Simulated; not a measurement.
# CH5BNPZn: single points with varied inputs

How do the results and run time of CH5BNPZn respond when the settings are drawn wide?

Program: an electronic-structure code, Gaussian basis. Level of theory: the settings change from run to run. These are calculated values, not measurements.

## 1. The molecule

The geometry comes from an earlier relaxation with PBE0-D4 in a triple-zeta def2 set; it is a stationary point, not always the lowest conformer.

SMILES `PB1C[N]1[ZnH]`, 10 atoms, charge 0, spin multiplicity 1.

Atoms are counted from 1 here; the program's logs count them from 0.

Bond lengths: P1–B2 1.888 Å, P1–H6 1.417 Å, P1–H7 1.419 Å, B2–C3 1.538 Å, B2–N4 1.363 Å, C3–N4 1.498 Å, C3–H8 1.089 Å, C3–H9 1.089 Å, N4–Zn5 1.818 Å, Zn5–H10 1.520 Å. Angles: B2–P1–H6 97.2°, B2–P1–H7 98.2°, H6–P1–H7 95.6°, P1–B2–C3 152.7°, P1–B2–N4 144.6°, C3–B2–N4 61.8°, B2–C3–N4 53.3°, B2–C3–H8 121.4°, B2–C3–H9 122.0°, N4–C3–H8 116.2°, N4–C3–H9 116.3°, H8–C3–H9 113.4°, B2–N4–C3 64.8°, B2–N4–Zn5 157.3°, C3–N4–Zn5 137.9°, N4–Zn5–H10 179.8°.

## 2. BLYP/pcseg-2

Options: unrestricted orbitals, density fitting with def2-universal-jkfit, a point charge of 2.00 e beside it, D3(BJ) dispersion, high accuracy.

in.yaml

```yaml
crystal:
  periodic: [false, false, false]
  atoms:
    - {symbol: P, position_ang: [-1.625911, -1.102645, -1.412680]}
    - {symbol: B, position_ang: [-0.453742, -0.441310, -0.088332]}
    - {symbol: C, position_ang: [0.146918, -0.438184, 1.327826]}
    - {symbol: N, position_ang: [0.675732, 0.290161, 0.130336]}
    - {symbol: Zn, position_ang: [2.086711, 1.359641, -0.282217]}
    - {symbol: H, position_ang: [-2.830338, -0.922801, -0.689130]}
    - {symbol: H, position_ang: [-1.748819, 0.082185, -2.183116]}
    - {symbol: H, position_ang: [-0.271479, 0.180330, 2.121069]}
    - {symbol: H, position_ang: [0.754660, -1.262855, 1.698363]}
    - {symbol: H, position_ang: [3.266268, 2.255487, -0.622129]}
basis:
  gaussian: {orbitals: pcseg-2, fitting: {mean_field: def2-universal-jkfit}, point_charges: [{charge: 2.00, position_ang: [6.638, -0.561, -0.006]}]}
magnetization: {spin_polarized: true, initial_magnetization: 0}
hamiltonian: {xc: {name: BLYP}, dispersion: d3bj}
accuracy: high
```

Started as:

```
$ dft run in.yaml --threads 4 --pin off --events-out ev --progress --plain --max-ram 10444MiB
```

The log of the run:

```text
Functional definition: BLYP
  name "BLYP"
  cite "Becke, Phys. Rev. A 38, 3098 (1988) doi:10.1103/PhysRevA.38.3098"
  cite "Lee, Yang & Parr, Phys. Rev. B 37, 785 (1988) doi:10.1103/PhysRevB.37.785"
  parameter beta = 0.0042
  parameter a = 0.04918
  parameter b = 0.132
  parameter c = 0.2533
  parameter d = 0.349
  exchange = b88_x(beta = beta)
  correlation = lyp_c(a = a, b = b, c = c, d = d)
709 factors; integrals over basis functions are off by at most 1.3e0 eV
mean field evaluation 1: about -60974.7415 eV, gradient 7.9e1 eV
mean field evaluation 2: about -60746.2162 eV, gradient 2.0e2 eV
mean field evaluation 4: about -60993.6084 eV, gradient 2.7e1 eV
mean field evaluation 8: about -60996.9720 eV, gradient 4.1e-1 eV
mean field evaluation 16: about -60996.9783 eV, gradient 1.4e-4 eV
mean field -60996.97829711 eV, -2241.5976071821 hartree, gradient 1.4e-8 eV, S^2 0.000000; 0 other end points of the search recorded, 0 dependent functions left out
reference -60996.97836084 eV, -2241.5976095240 hartree; 34, 34 occupied and 216, 216 virtual orbitals, 709 factors
Total energy: -60997.46561289 eV, -2241.6155157064 hartree
```

Run time: 8.5 s. Hardware: 4 threads of Arm Neoverse V2, shared host; peak memory 0.51 GiB.

⟨S²⟩ 0.000.

## 3. wB97/aug-pcseg-2

Options: unrestricted orbitals, a point charge of 0.50 e beside it, high accuracy.

in.yaml: that of step 2 with these lines changed.

```diff
@@ -14,5 +14,5 @@
 basis:
-  gaussian: {orbitals: pcseg-2, fitting: {mean_field: def2-universal-jkfit}, point_charges: [{charge: 2.00, position_ang: [6.638, -0.561, -0.006]}]}
+  gaussian: {orbitals: aug-pcseg-2, point_charges: [{charge: 0.50, position_ang: [7.213, 0.710, 0.886]}]}
 magnetization: {spin_polarized: true, initial_magnetization: 0}
-hamiltonian: {xc: {name: BLYP}, dispersion: d3bj}
+hamiltonian: {xc: {name: wB97}}
 accuracy: high
```

Same command.

The log of the run, cut to the lines that bear on the results:

```text
Functional definition: wB97
  name "wB97"
  cite "Chai & Head-Gordon, J. Chem. Phys. 128, 084106 (2008) doi:10.1063/1.2834918"
  cite "Becke, J. Chem. Phys. 107, 8554 (1997) doi:10.1063/1.475007"
[...]
  # The coefficients of nought are those of the uniform gas.
[...]
      + integral(e_c_pw_opposite_spin*poly(b97_u_opposite, 1, cos1, cos2, cos3, cos4))
5930 factors; integrals over basis functions are off by at most 4.7e-9 eV
1364 factors; integrals over basis functions are off by at most 2.6e-9 eV
[...]
mean field -60998.86181957 eV, -2241.6668253556 hartree, gradient 3.6e-8 eV, S^2 0.000000; 0 other end points of the search recorded, 0 dependent functions left out
reference -60998.86181709 eV, -2241.6668252645 hartree; 34, 34 occupied and 350, 350 virtual orbitals, 5930 factors
Total energy: -60998.86181709 eV, -2241.6668252645 hartree
```

Run time: 2.2 min. Hardware: 4 threads of Arm Neoverse V2, shared host; peak memory 7.1 GiB.

⟨S²⟩ 0.000.

## 4. wPBEh/6-31G

This run has unrestricted orbitals, density fitting with def2-universal-jkfit, a grid of angular degree 47.

in.yaml: that of step 3 with these lines changed.

```diff
@@ -14,5 +14,4 @@
 basis:
-  gaussian: {orbitals: aug-pcseg-2, point_charges: [{charge: 0.50, position_ang: [7.213, 0.710, 0.886]}]}
+  gaussian: {orbitals: 6-31G, fitting: {mean_field: def2-universal-jkfit}, final_grid: {core_spheres: 20, valence_spheres: 16, degree: 47}}
 magnetization: {spin_polarized: true, initial_magnetization: 0}
-hamiltonian: {xc: {name: wB97}}
-accuracy: high
+hamiltonian: {xc: {name: wPBEh}}
```

Launched as before.

The log of the run, cut to the lines that bear on the results:

```text
Functional definition: wPBEh
  name "wPBEh"
  cite "Heyd, Scuseria & Ernzerhof, J. Chem. Phys. 118, 8207 (2003) doi:10.1063/1.1564060"
  cite "Krukau, Vydrov, Izmaylov & Scuseria, J. Chem. Phys. 125, 224106 (2006) doi:10.1063/1.2404663"
  cite "Heyd & Scuseria, J. Chem. Phys. 120, 7274 (2004) doi:10.1063/1.1668634"
  cite "Ernzerhof & Perdew, J. Chem. Phys. 109, 3313 (1998) doi:10.1063/1.476928"
  cite "Perdew, Burke & Ernzerhof, Phys. Rev. Lett. 77, 3865 (1996) doi:10.1103/PhysRevLett.77.3865"
  parent pbe
[...]
709 factors; integrals over basis functions are off by at most 8.4e-2 eV
709 factors; integrals over basis functions are off by at most 1.8e-7 eV
[...]
mean field -60967.83839195 eV, -2240.5267354191 hartree, gradient 4.7e-5 eV, S^2 0.000000; 0 other end points of the search recorded, 0 dependent functions left out
reference -60967.83843902 eV, -2240.5267371486 hartree; 34, 34 occupied and 45, 45 virtual orbitals, 709 factors
Total energy: -60967.83843902 eV, -2240.5267371486 hartree
```

It took 2.8 s on 4 threads of Arm Neoverse V2, shared host; peak memory 0.41 GiB.

⟨S²⟩ 0.000.

## 5. B97M-V/cc-pVDZ

This run has a point charge of 2.00 e beside it.

in.yaml: that of step 4 with these lines changed.

```diff
@@ -14,4 +14,4 @@
 basis:
-  gaussian: {orbitals: 6-31G, fitting: {mean_field: def2-universal-jkfit}, final_grid: {core_spheres: 20, valence_spheres: 16, degree: 47}}
-magnetization: {spin_polarized: true, initial_magnetization: 0}
-hamiltonian: {xc: {name: wPBEh}}
+  gaussian: {orbitals: cc-pVDZ, point_charges: [{charge: 2.00, position_ang: [7.909, -0.463, -0.634]}]}
+hamiltonian: {xc: {name: B97M-V}}
+output: {forces: true}
```

Launched as before.

The log of the run, cut to the lines that bear on the results:

```text
Functional definition: B97M-V
  name "B97M-V"
  cite "Mardirossian & Head-Gordon, J. Chem. Phys. 142, 074111 (2015) doi:10.1063/1.4907719"
  cite "Becke, J. Chem. Phys. 107, 8554 (1997) doi:10.1063/1.475007"
  cite "Vydrov & Van Voorhis, J. Chem. Phys. 133, 244103 (2010) doi:10.1063/1.3521275"
  # Of w^i u^j: cxij and so on, Table III.
[...]
  gx(w, u) = cx00 + cx01*u + cx02*u^2 + (cx10 + cx11*u)*w
  gss(w, u) = css00 + css02*u^2 + css10*w + (css32*w^3 + css42*w^4)*u^2
  gos(w, u) = cos00 + cos01*u + cos03*u^3 + cos10*w + cos32*w^3*u^2
[...]
      + integral(e_c_pw_mod_opposite_spin*gos(b97_w_opposite, b97_u_opposite)) + vv10(b, c)
1576 factors; their error is unknown
[...]
mean field -60982.36280848 eV, -2241.0604978813 hartree, gradient 1.7e-5 eV, S^2 0.000000; 0 other end points of the search recorded, 0 dependent functions left out
[...]
Atom 0 at    -1.625911    -1.102645    -1.412680 Å, force     0.220381    -0.292169     0.006541 eV/Å
Atom 1 at    -0.453742    -0.441310    -0.088332 Å, force    -0.842803    -0.430862    -0.193829 eV/Å
Atom 2 at     0.146918    -0.438184     1.327826 Å, force    -0.133495    -0.080614     0.130840 eV/Å
Atom 3 at     0.675732     0.290161     0.130336 Å, force     1.265199     0.748179    -0.140180 eV/Å
Atom 4 at     2.086711     1.359641    -0.282217 Å, force    -0.630906    -0.132614     0.082585 eV/Å
Atom 5 at    -2.830338    -0.922801    -0.689130 Å, force    -0.197250     0.001277     0.151662 eV/Å
Atom 6 at    -1.748819     0.082185    -2.183116 Å, force     0.018795     0.247895    -0.139890 eV/Å
Atom 7 at    -0.271479     0.180330     2.121069 Å, force    -0.049497     0.094698     0.077834 eV/Å
Atom 8 at     0.754660    -1.262855     1.698363 Å, force     0.081378    -0.151590     0.044185 eV/Å
Atom 9 at     3.266268     2.255487    -0.622129 Å, force     0.319743    -0.050958    -0.009724 eV/Å
Dipole moment:    -0.332782     0.150939     0.102810 e Å
```

Run time: 7.5 s. Hardware: 4 threads of Arm Neoverse V2, shared host; peak memory 0.3 GiB.

Largest force 1.477 eV/Å, dipole 1.82 D.

## 6. CCSD/STO-3G

Set apart from the defaults: multiplicity 3, density fitting with def2-universal-jkfit, 4 DIIS vectors, the search for lower states set to full.

in.yaml: that of step 5 with these lines changed.

```diff
@@ -14,4 +14,6 @@
 basis:
-  gaussian: {orbitals: cc-pVDZ, point_charges: [{charge: 2.00, position_ang: [7.909, -0.463, -0.634]}]}
-hamiltonian: {xc: {name: B97M-V}}
-output: {forces: true}
+  gaussian: {orbitals: STO-3G, fitting: {mean_field: def2-universal-jkfit}}
+magnetization: {spin_polarized: true, initial_magnetization: 2}
+hamiltonian: {xc: {name: HF}}
+correlation: {method: ccsd, diis_vectors: 4}
+scf: {lower_state_search: full}
```

The command is unchanged.

The log of the run, cut to the lines that bear on the results:

```text
Functional definition: HF
  name "HF"
  cite "Fock, Z. Phys. 61, 126 (1930) doi:10.1007/BF01340294"
  parent pbe
[...]
709 factors; integrals over basis functions are off by at most 1.6e-2 eV
[...]
mean field -60210.92366597 eV, -2212.7106322946 hartree, gradient 2.5e-6 eV, S^2 2.475146; 24 other end points of the search recorded, 0 dependent functions left out
determinant -60210.92366597 eV, -2212.7106322946 hartree, with singles and doubles -60219.25507720 eV, -2213.0168060101 hartree
determinant -60210.63165430 eV, -2212.6999010635 hartree, with singles and doubles -60219.02017657 eV, -2213.0081735710 hartree
determinant -60210.47315449 eV, -2212.6940763031 hartree, with singles and doubles -60219.33245353 eV, -2213.0196495378 hartree
determinant -60210.32637022 eV, -2212.6886820805 hartree, with singles and doubles -60218.41320641 eV, -2212.9858678291 hartree
[...]
determinant -60210.92366597 eV, -2212.7106322946 hartree, with singles and doubles -60219.41025282 eV, -2213.0225086089 hartree
determinant -60210.63165430 eV, -2212.6999010635 hartree, with singles and doubles -60219.16020049 eV, -2213.0133193552 hartree
determinant -60210.47315449 eV, -2212.6940763031 hartree, with singles and doubles -60219.43134416 eV, -2213.0232837012 hartree
determinant -60210.47242203 eV, -2212.6940493857 hartree, with singles and doubles -60219.33680985 eV, -2213.0198096295 hartree
13 core orbitals not correlated, not the lowest: weight in the atoms' cores, before any rotation towards them, 1.000 or more for the frozen orbitals, at most 0.000 for the correlated occupied ones
reference -60210.92366597 eV, -2212.7106322946 hartree; 22, 20 occupied and 12, 14 virtual orbitals, 709 factors
second order -6.23909295 eV of doubles, -0.00000000 eV of singles
cycle   1  -8.48658821 eV  change   -1.4e-6 eV  update   8.0e-6
Total energy: -60219.41025418 eV, -2213.0225086589 hartree
```

Wall time 28 s (4 threads of Arm Neoverse V2, shared host).

⟨S²⟩ 2.475, T1 0.034. The spin excess of 0.48 shows a contaminated determinant.

(Continued in part 2 of 2.)
